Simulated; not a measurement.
# SnO: convergence and cost, part 3 of 4

The task, for SnO: relax the cell with several choices of functional.

DFT PBE, scalar-relativistic, plane waves, PAW for the base; runs at other levels say so in their headings and inputs. Steps at another level of theory say so in their titles or inputs.

## 5. Relaxation, functional: PBE

Edit input.yaml of step 4 so:

```diff
@@ -19,3 +19,3 @@
 hamiltonian:
-  xc: pbesol
+  xc: pbe
 scf:
@@ -26,6 +26,2 @@
   eigenvalues: true
-  write_density: true
-  write_potential: true
-  elf: true
-  volumetric_format: npy
 relax:
```

Launch:

```sh
> dft run input.yaml --threads 2 --pin off --max-ram 5120MiB --backend cpu --events-out ev --progress --plain --runs-dir out
```

Output:

```text
Warning: RAYON_NUM_THREADS=2 ignored (pool sized by the plan → 2); use --threads N
Engine: dft, x86_64-unknown-linux-gnu
Pseudopotentials: kind: paw
Pseudopotential: Sn, paw, valence charge 14, recommended cutoff 420 eV (normal), Sn.paw
Pseudopotential: O, paw, valence charge 6, recommended cutoff 420 eV (normal), O.paw
Functional definition: PBE
  parameter kappa = 0.804
  parameter beta = 0.06672455060314922
  exchange = pbe_x(kappa = kappa, mu = beta*pi^2/3)
  correlation = pbe_c(beta = beta)
Crystal: 8 atoms, lattice volume = 153.188 Å³
Basis set: ecut = 420 eV, 3027 PW (Γ), exchange–correlation on 54×54×144 points (8 copies of the dense FFT grid, shifted against one another)
Bands: 48, of which v1, the nominal top of the filled ones, is band 40 counted from 1 (39 counted from 0)
Symmetry: 8 space group operations
Space group: Cmce (ITA 64), of the structure as read, at distance tolerance 5.4e-5 Å
k-points: 93 of 400
Non-local potential: Sn, projectors of the file, l = 0: 2, l = 1: 2, l = 2: 2, l = 3: 2
Non-local potential: O, projectors of the file, l = 0: 2, l = 1: 2, l = 2: 1
PAW form: soft (Blöchl's): semilocal exchange-correlation on the pseudo side does not see the compensation charge
PAW one-centre angular grid: Sn, 590 points (default); XC on 64 Gauss nodes
PAW one-centre angular grid: O, 110 points (default); XC on 64 Gauss nodes
Initial density: superposition of atomic densities (neutral atoms: chi_scale 0, normalization atom), corrected by the library's trained network
Initial wavefunctions: pseudopotential atomic-orbital guess
Functional: x = pbe(κ = 0.804, μ = 0.2195149727645171), c = pbe(β = 0.06672455060314922)
SCF iter   1: F=—  HF=-26366.799310 eV  |F-HF|=—  |Δ(HF+E_count)|=         —  Δρ=1.33e-3  dr2=2.28e-3  ethr=1.77e-3  ⟨swp⟩=6.4  Hψ=17589  notcnv=0  defer=3
preconditioner: auto → Resta (q_TF=auto, 2.448 Å⁻¹)  ε∞=3.3  [insulator: Δε(μ)=0.541 eV  Ē_g=17.827 eV  σ=0.020 eV  W_gap=1.00  n_scr=38 (ndim 8)  ℏωp=26.8 eV  f_vac=0.036  D(μ)=0.00/eV (n_scr^D=0)  ε∞_Penn≈3.3]
SCF iter   2: F=—  HF=-26366.801263 eV  |F-HF|=—  |Δ(HF+E_count)|=   1.95e-3  Δρ=8.63e-4  dr2=7.66e-4  ethr=2.85e-6  ⟨swp⟩=2.4  Hψ=9517  notcnv=0  defer=286
SCF iter   3: F=—  HF=-26366.802199 eV  |F-HF|=—  |Δ(HF+E_count)|=   9.35e-4  Δρ=4.11e-4  dr2=2.36e-4  ethr=9.58e-7  ⟨swp⟩=2.2  Hψ=6939  notcnv=0  defer=286
SCF iter   4: F=—  HF=-26366.802228 eV  |F-HF|=—  |Δ(HF+E_count)|=   2.90e-5  Δρ=1.17e-4  dr2=3.03e-5  ethr=2.95e-7  ⟨swp⟩=2.0  Hψ=6016  notcnv=0  defer=286
SCF iter   5: F=—  HF=-26366.802141 eV  |F-HF|=—  |Δ(HF+E_count)|=   8.68e-5  Δρ=3.28e-5  dr2=1.69e-6  ethr=3.79e-8  ⟨swp⟩=2.6  Hψ=7061  notcnv=0  defer=286
SCF iter   6: F=—  HF=-26366.802143 eV  |F-HF|=—  |Δ(HF+E_count)|=   1.98e-6  Δρ=1.09e-5  dr2=1.88e-7  ethr=2.11e-9  ⟨swp⟩=2.7  Hψ=7234  notcnv=0  defer=286
SCF iter   7: F=-26366.802143 eV  HF=-26366.802143 eV  |F-HF|=1.08e-8  |Δ(HF+E_count)|=   2.95e-7  Δρ=2.38e-6  dr2=7.77e-9  ethr=1.25e-10  ⟨swp⟩=9.7  Hψ=18794  notcnv=0
SCF 1 converged in 7 iterations: F = -26366.802143 eV  dr2 = 7.77e-9
relax step   1: F+E_penalty+E_count = -26366.80214319 eV  Δ(F+E_penalty+E_count) = +0.000e0 eV  max|allowed force component| = 8.299e-2 eV/Å  Δτ_max = 0.0000 Å  P = -0.389 GPa  Ω = 153.188 Å³  (7 SCF iters, dr2 threshold 1.00e-7 eV, accepted)
Crystal: 8 atoms, lattice volume = 153.013 Å³
Initial density: handed on by an earlier stage of this run
Initial wavefunctions: those handed on with the density
iter 1 solved again at ethr=4.74e-4 eV; its pass at ethr=3.10e-3 eV (dr2=3.79e-1 eV) is discarded
SCF iter   1: F=—  HF=-26366.857126 eV  |F-HF|=—  |Δ(HF+E_count)|=         —  Δρ=1.95e-2  dr2=3.79e-1  ethr=4.74e-4  ⟨swp⟩=1.5  Hψ=24311  notcnv=0
preconditioner: auto → Resta (q_TF=auto, 2.449 Å⁻¹)  ε∞=3.2  [insulator: Δε(μ)=0.562 eV  Ē_g=17.906 eV  σ=0.020 eV  W_gap=1.00  n_scr=38 (ndim 8)  ℏωp=26.8 eV  f_vac=0.036  D(μ)=0.00/eV (n_scr^D=0)  ε∞_Penn≈3.2]
SCF iter   2: F=—  HF=-26366.789599 eV  |F-HF|=—  |Δ(HF+E_count)|=   6.75e-2  Δρ=9.13e-3  dr2=7.42e-2  ethr=4.73e-4  ⟨swp⟩=3.4  Hψ=8835  notcnv=0
SCF iter   3: F=—  HF=-26366.789362 eV  |F-HF|=—  |Δ(HF+E_count)|=   2.37e-4  Δρ=2.63e-3  dr2=7.74e-3  ethr=9.27e-5  ⟨swp⟩=3.4  Hψ=9011  notcnv=0
SCF iter   4: F=—  HF=-26366.790143 eV  |F-HF|=—  |Δ(HF+E_count)|=   7.82e-4  Δρ=1.60e-3  dr2=3.66e-3  ethr=9.67e-6  ⟨swp⟩=2.1  Hψ=7067  notcnv=0
SCF iter   5: F=—  HF=-26366.789504 eV  |F-HF|=—  |Δ(HF+E_count)|=   6.39e-4  Δρ=2.36e-4  dr2=7.55e-5  ethr=4.58e-6  ⟨swp⟩=2.0  Hψ=6639  notcnv=0
SCF iter   6: F=—  HF=-26366.789445 eV  |F-HF|=—  |Δ(HF+E_count)|=   5.93e-5  Δρ=5.67e-5  dr2=5.00e-6  ethr=9.44e-8  ⟨swp⟩=2.1  Hψ=8110  notcnv=0
SCF iter   7: F=-26366.789450 eV  HF=-26366.789450 eV  |F-HF|=1.06e-7  |Δ(HF+E_count)|=   5.35e-6  Δρ=1.06e-5  dr2=1.80e-7  ethr=6.44e-10  ⟨swp⟩=5.5  Hψ=21191  notcnv=0
SCF 2 converged in 7 iterations: F = -26366.789450 eV  dr2 = 1.80e-7
relax step   2: F+E_penalty+E_count = -26366.78945029 eV  Δ(F+E_penalty+E_count) = +1.269e-2 eV  max|allowed force component| = 6.635e-2 eV/Å  Δτ_max = 0.1920 Å  P = +0.145 GPa  Ω = 153.013 Å³  energy of the carried Pulay correction = +4.519e-4 eV  (7 SCF iters, dr2 threshold 5.15e-7 eV, rejected (line search))
Crystal: 8 atoms, lattice volume = 152.768 Å³
Basis set: ecut = 420 eV, 3019 PW (Γ), exchange–correlation on 54×54×144 points (8 copies of the dense FFT grid, shifted against one another)
iter 1 solved again at ethr=1.94e-4 eV; its pass at ethr=3.10e-3 eV (dr2=1.55e-1 eV) is discarded
SCF iter   1: F=—  HF=-26366.839332 eV  |F-HF|=—  |Δ(HF+E_count)|=         —  Δρ=1.27e-2  dr2=1.59e-1  ethr=1.94e-4  ⟨swp⟩=2.0  Hψ=21018  notcnv=0
preconditioner: auto → Resta (q_TF=auto, 2.449 Å⁻¹)  ε∞=3.3  [insulator: Δε(μ)=0.540 eV  Ē_g=17.871 eV  σ=0.020 eV  W_gap=1.00  n_scr=38 (ndim 8)  ℏωp=26.9 eV  f_vac=0.035  D(μ)=0.00/eV (n_scr^D=0)  ε∞_Penn≈3.3]
SCF iter   2: F=—  HF=-26366.810988 eV  |F-HF|=—  |Δ(HF+E_count)|=   2.83e-2  Δρ=5.96e-3  dr2=3.08e-2  ethr=1.94e-4  ⟨swp⟩=3.6  Hψ=8919  notcnv=0
SCF iter   3: F=—  HF=-26366.810952 eV  |F-HF|=—  |Δ(HF+E_count)|=   3.51e-5  Δρ=1.60e-3  dr2=2.88e-3  ethr=3.85e-5  ⟨swp⟩=3.4  Hψ=8984  notcnv=0
SCF iter   4: F=—  HF=-26366.811356 eV  |F-HF|=—  |Δ(HF+E_count)|=   4.04e-4  Δρ=1.04e-3  dr2=1.51e-3  ethr=3.60e-6  ⟨swp⟩=2.1  Hψ=7065  notcnv=0
SCF iter   5: F=—  HF=-26366.811077 eV  |F-HF|=—  |Δ(HF+E_count)|=   2.79e-4  Δρ=1.54e-4  dr2=3.19e-5  ethr=1.89e-6  ⟨swp⟩=2.0  Hψ=6030  notcnv=0
SCF iter   6: F=—  HF=-26366.811000 eV  |F-HF|=—  |Δ(HF+E_count)|=   7.67e-5  Δρ=3.70e-5  dr2=1.99e-6  ethr=3.98e-8  ⟨swp⟩=2.1  Hψ=8083  notcnv=0
SCF iter   7: F=—  HF=-26366.811002 eV  |F-HF|=—  |Δ(HF+E_count)|=   1.95e-6  Δρ=6.53e-6  dr2=6.41e-8  ethr=2.49e-9  ⟨swp⟩=2.1  Hψ=6072  notcnv=0
SCF iter   8: F=—  HF=-26366.811002 eV  |F-HF|=—  |Δ(HF+E_count)|=   5.45e-8  Δρ=2.04e-6  dr2=6.15e-9  ethr=8.01e-11  ⟨swp⟩=2.0  Hψ=8184  notcnv=0
SCF iter   9: F=—  HF=-26366.811002 eV  |F-HF|=—  |Δ(HF+E_count)|=   6.66e-9  Δρ=5.67e-7  dr2=4.16e-10  ethr=7.68e-12  ⟨swp⟩=2.0  Hψ=8184  notcnv=0
SCF iter  10: F=-26366.811002 eV  HF=-26366.811002 eV  |F-HF|=1.09e-11  |Δ(HF+E_count)|=  8.59e-10  Δρ=1.02e-7  dr2=1.31e-11  ethr=1.00e-12  ⟨swp⟩=5.4  Hψ=16738  notcnv=0
SCF 3 converged in 10 iterations: F = -26366.811002 eV  dr2 = 1.31e-11
relax step   3: F+E_penalty+E_count = -26366.81100189 eV  Δ(F+E_penalty+E_count) = -8.859e-3 eV  max|allowed force component| = 1.764e-2 eV/Å  Δτ_max = 0.0699 Å  P = -0.053 GPa  Ω = 152.768 Å³  energy of the carried Pulay correction = +1.083e-3 eV  (10 SCF iters, accepted)
Crystal: 8 atoms, lattice volume = 152.035 Å³
Basis set: ecut = 420 eV, 3009 PW (Γ), exchange–correlation on 54×54×144 points (8 copies of the dense FFT grid, shifted against one another)
iter 1 solved again at ethr=7.50e-7 eV; its pass at ethr=3.10e-3 eV (dr2=6.00e-4 eV) is discarded
SCF iter   1: F=—  HF=-26366.813315 eV  |F-HF|=—  |Δ(HF+E_count)|=         —  Δρ=6.89e-4  dr2=6.06e-4  ethr=7.50e-7  ⟨swp⟩=2.9  Hψ=22091  notcnv=0
preconditioner: auto → Resta (q_TF=auto, 2.451 Å⁻¹)  ε∞=3.3  [insulator: Δε(μ)=0.500 eV  Ē_g=17.862 eV  σ=0.020 eV  W_gap=1.00  n_scr=38 (ndim 8)  ℏωp=26.9 eV  f_vac=0.033  D(μ)=0.00/eV (n_scr^D=0)  ε∞_Penn≈3.3]
SCF iter   2: F=—  HF=-26366.813188 eV  |F-HF|=—  |Δ(HF+E_count)|=   1.27e-4  Δρ=3.16e-4  dr2=9.94e-5  ethr=7.50e-7  ⟨swp⟩=2.9  Hψ=8001  notcnv=0
SCF iter   3: F=—  HF=-26366.813099 eV  |F-HF|=—  |Δ(HF+E_count)|=   8.87e-5  Δρ=1.56e-4  dr2=3.11e-5  ethr=1.24e-7  ⟨swp⟩=3.0  Hψ=8184  notcnv=0
SCF iter   4: F=—  HF=-26366.813096 eV  |F-HF|=—  |Δ(HF+E_count)|=   3.25e-6  Δρ=4.37e-5  dr2=2.80e-6  ethr=3.89e-8  ⟨swp⟩=2.0  Hψ=5797  notcnv=0
SCF iter   5: F=—  HF=-26366.813096 eV  |F-HF|=—  |Δ(HF+E_count)|=   4.26e-7  Δρ=9.44e-6  dr2=1.47e-7  ethr=3.50e-9  ⟨swp⟩=2.0  Hψ=5886  notcnv=0
SCF iter   6: F=-26366.813096 eV  HF=-26366.813096 eV  |F-HF|=6.38e-9  |Δ(HF+E_count)|=   7.15e-8  Δρ=1.97e-6  dr2=5.67e-9  ethr=4.01e-11  ⟨swp⟩=5.6  Hψ=17687  notcnv=0
SCF 4 converged in 6 iterations: F = -26366.813096 eV  dr2 = 5.67e-9
relax step   4: F+E_penalty+E_count = -26366.81309636 eV  Δ(F+E_penalty+E_count) = -2.094e-3 eV  max|allowed force component| = 1.609e-2 eV/Å  Δτ_max = 0.0078 Å  P = -0.003 GPa  Ω = 152.035 Å³  energy of the carried Pulay correction = +2.978e-3 eV  (6 SCF iters, dr2 threshold 3.21e-8 eV, accepted)
Crystal: 8 atoms, lattice volume = 152.107 Å³
iter 1 solved again at ethr=1.40e-7 eV; its pass at ethr=3.10e-3 eV (dr2=1.12e-4 eV) is discarded
SCF iter   1: F=—  HF=-26366.813142 eV  |F-HF|=—  |Δ(HF+E_count)|=         —  Δρ=3.60e-4  dr2=1.18e-4  ethr=1.40e-7  ⟨swp⟩=2.8  Hψ=21061  notcnv=0
preconditioner: auto → Resta (q_TF=auto, 2.451 Å⁻¹)  ε∞=3.3  [insulator: Δε(μ)=0.517 eV  Ē_g=17.869 eV  σ=0.020 eV  W_gap=1.00  n_scr=38 (ndim 8)  ℏωp=26.9 eV  f_vac=0.033  D(μ)=0.00/eV (n_scr^D=0)  ε∞_Penn≈3.3]
SCF iter   2: F=—  HF=-26366.813125 eV  |F-HF|=—  |Δ(HF+E_count)|=   1.74e-5  Δρ=1.73e-4  dr2=2.52e-5  ethr=1.40e-7  ⟨swp⟩=2.6  Hψ=8127  notcnv=0
SCF iter   3: F=—  HF=-26366.813039 eV  |F-HF|=—  |Δ(HF+E_count)|=   8.54e-5  Δρ=5.62e-5  dr2=3.93e-6  ethr=3.15e-8  ⟨swp⟩=2.8  Hψ=7930  notcnv=0
SCF iter   4: F=—  HF=-26366.813039 eV  |F-HF|=—  |Δ(HF+E_count)|=   1.42e-7  Δρ=2.62e-5  dr2=9.61e-7  ethr=4.92e-9  ⟨swp⟩=2.0  Hψ=6287  notcnv=0
SCF iter   5: F=—  HF=-26366.813039 eV  |F-HF|=—  |Δ(HF+E_count)|=   1.35e-7  Δρ=5.04e-6  dr2=3.95e-8  ethr=1.20e-9  ⟨swp⟩=2.0  Hψ=5741  notcnv=0
SCF iter   6: F=-26366.813039 eV  HF=-26366.813039 eV  |F-HF|=1.91e-9  |Δ(HF+E_count)|=   1.12e-8  Δρ=1.06e-6  dr2=1.77e-9  ethr=2.02e-11  ⟨swp⟩=5.2  Hψ=15521  notcnv=0
SCF 5 converged in 6 iterations: F = -26366.813039 eV  dr2 = 1.77e-9
relax step   5: F+E_penalty+E_count = -26366.81303893 eV  Δ(F+E_penalty+E_count) = +5.744e-5 eV  max|allowed force component| = 1.107e-2 eV/Å  Δτ_max = 0.0035 Å  P = +0.025 GPa  Ω = 152.107 Å³  energy of the carried Pulay correction = +2.791e-3 eV  (6 SCF iters, dr2 threshold 1.62e-8 eV, accepted)
Crystal: 8 atoms, lattice volume = 152.159 Å³
iter 1 solved again at ethr=3.46e-8 eV; its pass at ethr=3.10e-3 eV (dr2=2.77e-5 eV) is discarded
SCF iter   1: F=—  HF=-26366.813078 eV  |F-HF|=—  |Δ(HF+E_count)|=         —  Δρ=2.11e-4  dr2=2.93e-5  ethr=3.46e-8  ⟨swp⟩=3.4  Hψ=21655  notcnv=0
preconditioner: auto → Resta (q_TF=auto, 2.451 Å⁻¹)  ε∞=3.3  [insulator: Δε(μ)=0.519 eV  Ē_g=17.867 eV  σ=0.020 eV  W_gap=1.00  n_scr=38 (ndim 8)  ℏωp=26.9 eV  f_vac=0.033  D(μ)=0.00/eV (n_scr^D=0)  ε∞_Penn≈3.3]
SCF iter   2: F=—  HF=-26366.812994 eV  |F-HF|=—  |Δ(HF+E_count)|=   8.37e-5  Δρ=1.05e-4  dr2=8.13e-6  ethr=3.46e-8  ⟨swp⟩=2.0  Hψ=7111  notcnv=0
SCF iter   3: F=—  HF=-26366.812990 eV  |F-HF|=—  |Δ(HF+E_count)|=   4.68e-6  Δρ=1.52e-5  dr2=3.35e-7  ethr=1.02e-8  ⟨swp⟩=2.0  Hψ=8113  notcnv=0
SCF iter   4: F=—  HF=-26366.812990 eV  |F-HF|=—  |Δ(HF+E_count)|=   6.11e-7  Δρ=9.53e-6  dr2=1.20e-7  ethr=4.19e-10  ⟨swp⟩=2.1  Hψ=6514  notcnv=0
SCF iter   5: F=—  HF=-26366.812990 eV  |F-HF|=—  |Δ(HF+E_count)|=   7.15e-9  Δρ=3.91e-6  dr2=2.02e-8  ethr=1.50e-10  ⟨swp⟩=2.0  Hψ=6264  notcnv=0
SCF iter   6: F=-26366.812990 eV  HF=-26366.812990 eV  |F-HF|=9.68e-10  |Δ(HF+E_count)|=   3.73e-9  Δρ=9.45e-7  dr2=1.27e-9  ethr=9.58e-12  ⟨swp⟩=5.2  Hψ=14889  notcnv=0
SCF 6 converged in 6 iterations: F = -26366.812990 eV  dr2 = 1.27e-9
relax step   6: F+E_penalty+E_count = -26366.81299032 eV  Δ(F+E_penalty+E_count) = +4.861e-5 eV  max|allowed force component| = 1.822e-4 eV/Å  Δτ_max = 0.0021 Å  P = +0.000 GPa  Ω = 152.159 Å³  energy of the carried Pulay correction = +2.657e-3 eV  (6 SCF iters, dr2 threshold 7.66e-9 eV, accepted)
Initial wavefunctions: pseudopotential atomic-orbital guess (no wavefunctions were taken with the density)
iter 1 solved again at ethr=1.10e-7 eV; its pass at ethr=3.10e-3 eV (dr2=8.81e-5 eV) is discarded
SCF iter   1: F=—  HF=-26366.810568 eV  |F-HF|=—  |Δ(HF+E_count)|=         —  Δρ=4.63e-5  dr2=5.29e-7  ethr=1.10e-7  ⟨swp⟩=3.3  Hψ=29020  notcnv=0
SCF iter   2: F=—  HF=-26366.810487 eV  |F-HF|=—  |Δ(HF+E_count)|=   8.17e-5  Δρ=2.28e-5  dr2=2.43e-7  ethr=6.62e-10  ⟨swp⟩=2.7  Hψ=8385  notcnv=0
SCF iter   3: F=—  HF=-26366.810487 eV  |F-HF|=—  |Δ(HF+E_count)|=   2.00e-7  Δρ=1.13e-5  dr2=3.20e-8  ethr=3.04e-10  ⟨swp⟩=2.0  Hψ=5872  notcnv=0
SCF iter   4: F=—  HF=-26366.810487 eV  |F-HF|=—  |Δ(HF+E_count)|=   6.66e-8  Δρ=7.43e-7  dr2=7.23e-10  ethr=4.00e-11  ⟨swp⟩=2.0  Hψ=6324  notcnv=0
SCF iter   5: F=-26366.810487 eV  HF=-26366.810487 eV  |F-HF|=5.09e-11  |Δ(HF+E_count)|=  2.18e-10  Δρ=2.39e-7  dr2=3.59e-11  ethr=1.00e-12  ⟨swp⟩=4.0  Hψ=18808  notcnv=0
SCF 7 converged in 5 iterations: F = -26366.810487 eV  dr2 = 3.59e-11
relax step   7: F+E_penalty+E_count = -26366.81048700 eV  Δ(F+E_penalty+E_count) = +2.503e-3 eV  max|allowed force component| = 3.586e-4 eV/Å  Δτ_max = 0.0000 Å  P = -0.023 GPa  Ω = 152.159 Å³  stress off target by 4.45e-2 GPa  SCF on the basis re-selected at this cell (its energy is not comparable with the rows above)  (5 SCF iters)
basis re-selected at this cell: Δ(F+E_penalty+E_count) = +2.503e-3 eV, ΔP = -0.023 GPa vs the last step (what re-selecting the basis moved, of the pressure what is left beyond the Pulay correction that the steps carried, after the strain that the cell walked since its last selection, with what the two solves' SCF thresholds leave and, on support functions, any second-order correction that the steps lacked; it is no measure of the basis error at this ecutwfc). This SCF's stress stands 4.45e-2 GPa from its target on what of the cell is left free (relax.cell.stress_tol is 5.00e-2 GPa) and its largest allowed force component is 3.59e-4 eV/Å (relax.f_tol is 1.00e-2 eV/Å): within both
SCF converged after 5 iterations
Free energy (F): -26366.810487 eV
Harris-Foulkes:  -26366.810487 eV  (|F-HF|=5.09e-11)
Internal energy: -26366.810487 eV  (E = F + TS)
E sigma→0 (E₀):  -26366.810487 eV
Fermi energy:    8.952456 eV
--- Per-component energies (eV) ---
  E_band       = -449.303566
  E_kinetic    = 1443.383970
  E_local      = -5823.266628  (includes V_loc(G=0)·N_el)
  E_nonlocal   = 63.532592
  E_hartree    = 3093.813468
  E_xc         = -1824.832363
  E_vxc        = -759.539476  (∫ρ·V_xc dr)
  E_paw        = -17176.033170  (= ΣΔE_a)
  E_vpaw       = -1561.050628  (= ΣTr[D̂ρ^β])
  E_aug_tail   = 0.009502  (compensation charges beyond the density's cutoff)
  E_ewald      = -6143.417857
  E_smearing   = -0.000000  (= −TS)
  E_closure    = 0.000000  (closes the sum)
  Σ components = -26366.810487   (vs F -26366.810487, Δ=0.00e0)
--- Forces (eV/Å), atoms counted from 1 ---
  atom   1  Sn     0.00000000    -0.00005662     0.00035856
  atom   2  Sn     0.00000000     0.00005662    -0.00035856
  atom   3  Sn     0.00000000     0.00005662     0.00035856
  atom   4  Sn     0.00000000    -0.00005662    -0.00035856
  atom   5  O      0.00000000    -0.00018239    -0.00000000
  atom   6  O      0.00000000     0.00018239    -0.00000000
  atom   7  O      0.00000000     0.00018239     0.00000000
  atom   8  O      0.00000000    -0.00018239     0.00000000
  max |Σ_I F_I| component: 8.13e-20 eV/Å
--- Stress (GPa, compression-positive) ---
       -0.012097       0.000000       0.000000
        0.000000      -0.011034       0.000000
        0.000000       0.000000      -0.044479
  P = ⅓ Tr σ = -0.0225 GPa (-0.225 kbar)
--- Band table (eV; the first three rows and the last of 93) ---
  k-point 0: bands = ["-13.0505", "-13.0418", "-12.6973", "-12.6885", "-12.6770", "-12.6770", "-12.6575", "-12.6575", "-12.6537", "-12.6453", "-12.6314", "-12.6195", "-12.6191", "-12.6108", "-12.6057", "-12.5989", "-12.5989", "-12.5945", "-12.5779", "-12.5779", "-10.9882", "-10.9669", "-8.6131", "-8.6128", "0.1482", "1.3298", "2.5045", "2.8901", "2.8901", "2.9655", "2.9655", "5.2650", "5.5004", "5.5486", "5.8108", "5.8109", "5.8244", "5.8245", "6.7471", "8.6934", "10.4659", "10.6230", "12.0233", "12.0234", "12.4559", "12.7536", "13.6218", "13.6219"]
  k-point 1: bands = ["-13.0492", "-13.0431", "-12.6960", "-12.6898", "-12.6747", "-12.6747", "-12.6611", "-12.6611", "-12.6527", "-12.6469", "-12.6301", "-12.6222", "-12.6176", "-12.6118", "-12.6031", "-12.5956", "-12.5950", "-12.5950", "-12.5805", "-12.5805", "-10.9850", "-10.9700", "-8.6131", "-8.6129", "0.2540", "1.0101", "2.9009", "2.9010", "2.9542", "2.9542", "2.9620", "4.7197", "5.5073", "5.5413", "5.8129", "5.8130", "5.8228", "5.8229", "7.2510", "8.5247", "10.4313", "10.5177", "12.1531", "12.1532", "12.5826", "12.8344", "13.1035", "13.1035"]
  k-point 2: bands = ["-13.0462", "-13.0462", "-12.6929", "-12.6929", "-12.6685", "-12.6685", "-12.6685", "-12.6685", "-12.6500", "-12.6500", "-12.6267", "-12.6267", "-12.6144", "-12.6144", "-12.5988", "-12.5988", "-12.5871", "-12.5871", "-12.5871", "-12.5871", "-10.9775", "-10.9775", "-8.6130", "-8.6130", "0.5597", "0.5597", "2.9274", "2.9274", "2.9274", "2.9274", "3.8131", "3.8131", "5.5242", "5.5242", "5.8183", "5.8183", "5.8184", "5.8184", "8.0034", "8.0034", "10.4114", "10.4114", "12.5287", "12.5287", "12.5288", "12.5288", "12.8072", "12.8072"]
  k-point 92: bands = ["-12.9723", "-12.9723", "-12.9723", "-12.9723", "-12.6663", "-12.6663", "-12.6663", "-12.6663", "-12.6344", "-12.6344", "-12.6344", "-12.6344", "-12.5796", "-12.5796", "-12.5796", "-12.5796", "-12.5705", "-12.5705", "-12.5705", "-12.5705", "-9.4518", "-9.4518", "-9.4517", "-9.4517", "0.1296", "0.1296", "0.1297", "0.1297", "3.7791", "3.7791", "3.7792", "3.7792", "6.4648", "6.4648", "6.4648", "6.4648", "6.6228", "6.6228", "6.6228", "6.6228", "9.9530", "9.9530", "9.9530", "9.9530", "13.7915", "13.7915", "13.7916", "13.7916"]
--- Relaxed structure (6 steps of the walk, 5 accepted, 1 SCFs on fresh bases) ---
  F+E_penalty+E_count = -26366.81048700 eV   max|allowed force component| = 3.586e-4 eV/Å   (the final SCF, on the basis selected at the relaxed cell)
  cell:  # Å, volume = 152.1588 Å³
    - [2.7350002894066936, -2.7349805600316976, 0.0]
    - [2.7350002894066936, 2.7349805600316976, 0.0]
    - [0.0, 0.0, 10.170809917037037]
  atoms:
    - { symbol: Sn, position: [0.7500290656813616, 0.24997093431863815, 0.8640178871213506] }
    - { symbol: Sn, position: [0.24997093431863815, 0.7500290656813616, 0.13598211287864936] }
    - { symbol: Sn, position: [0.7499709343186383, 0.2500290656813617, 0.3640178871213507] }
    - { symbol: Sn, position: [0.2500290656813617, 0.7499709343186383, 0.6359821128786494] }
    - { symbol: O, position: [0.24996354899421983, 0.25003645100578015, 0.25] }
    - { symbol: O, position: [0.7500364510057802, 0.7499635489942198, 0.75] }
    - { symbol: O, position: [0.25003645100578015, 0.24996354899421983, 0.75] }
    - { symbol: O, position: [0.7499635489942198, 0.7500364510057802, 0.25] }
```

Run time: 5.3 min. Hardware: 2 threads of Intel Xeon at 2.50GHz (Skylake/Cascade Lake), shared host; peak memory 0.79 GiB.

Relaxation path:

```csv
step,energy from step 1 (eV/cell),largest force component (eV/Å),pressure (GPa),volume (Å³)
1,0.0000,0.0830,-0.39,153.19
2,0.0127,0.0664,0.14,153.01
3,-0.0089,0.0176,-0.05,152.77
4,-0.0110,0.0161,0.00,152.04
5,-0.0109,0.0111,0.03,152.11
6,-0.0108,0.0002,0.00,152.16
7,-0.0083,0.0004,-0.02,152.16
```

Step 1 is the start. Step 7 repeats the geometry before it on a plane-wave basis chosen anew for that cell, so its energy need not be comparable with the rows above. Step 2 was tried and not accepted.

Lengths and angles in the start's conventional setting:

|  | before | after | change |
| --- | --- | --- | --- |
| a (Å) | 5.474 | 5.470 | -0.1 % |
| b (Å) | 5.476 | 5.470 | -0.1 % |
| c (Å) | 10.222 | 10.171 | -0.5 % |
| volume (Å³/atom) | 19.15 | 19.02 | -0.7 % |
| shortest distance (Å) | 2.254 | 2.255 | +0.1 % |
| space group (0.01 Å) | Cmce | P4/nmm | changed |

Result: -3295.8513 eV/atom at zero smearing, volume 19.02 Å³/atom and a gap of 0.52 eV on the mesh.

(Continued in part 4 of 4.)
